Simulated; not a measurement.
# Cd3Ir: the cost of one run


## Step 1: The system as given

Symmetry: Pm-3m, No. 221, cubic system. Conventional cell: a = 4.217 Å, b = 4.217 Å, c = 4.217 Å, α = 90.00°, β = 90.00°, γ = 90.00°. Cd (site symmetry 4/mmm) is surrounded by 8 Cd at 2.98 Å and 4 Ir at 2.98 Å. Around Ir (site symmetry m-3m) lie 12 Cd at 2.98 Å.

Structure file:

```cif
data_structure
_symmetry_space_group_name_H-M 'P 1'
_symmetry_Int_Tables_number 1
_cell_length_a 4.2167
_cell_length_b 4.2167
_cell_length_c 4.2167
_cell_angle_alpha 90.000
_cell_angle_beta 90.000
_cell_angle_gamma 90.000
_cell_volume 74.98
loop_
_atom_site_label
_atom_site_type_symbol
_atom_site_fract_x
_atom_site_fract_y
_atom_site_fract_z
_atom_site_occupancy
Cd1 Cd 0.00000 0.50000 0.50000 1
Cd2 Cd 0.50000 0.00000 0.50000 1
Cd3 Cd 0.50000 0.50000 0.00000 1
Ir1 Ir 0.00000 0.00000 0.00000 1
```

The structure comes from the Materials Project (structure only).

## Step 2: Functional and cell changed: LDA

What differs from the listed cell: strain xx, yy, zz, yz, xz, xy = +4.8, +4.8, +4.8, +0.0, +0.0, +0.0 %.

File input.yaml:

```yaml
crystal:
  lattice:
    - [4.4203286362, 0.0, 0.0]
    - [0.0, 4.4203286362, 0.0]
    - [0.0, 0.0, 4.4203286362]
  atoms:
    - { symbol: Cd, position: [0.0, 0.5, 0.5] }
    - { symbol: Cd, position: [0.5, 0.0, 0.5] }
    - { symbol: Cd, position: [0.5, 0.5, 0.0] }
    - { symbol: Ir, position: [0.0, 0.0, 0.0] }
basis:
  ecutwfc: 420
kpoints:
  mp_grid: { grid: [10, 10, 10] }
hamiltonian:
  xc: lda
scf:
  occupations: { method: gaussian, width: 0.1 }
output:
  forces: true
  stress: true
  eigenvalues: true
```

Run with:

```console
$ dft run input.yaml --threads 1 --pin off --max-ram 1331MiB --backend cpu --events-out ev --progress --plain --runs-dir out
```

Q: Estimate wall time and peak memory on 1 thread of an x86-64 CPU, shared host.

About 9.9 s, with a peak of 0.5 GiB.
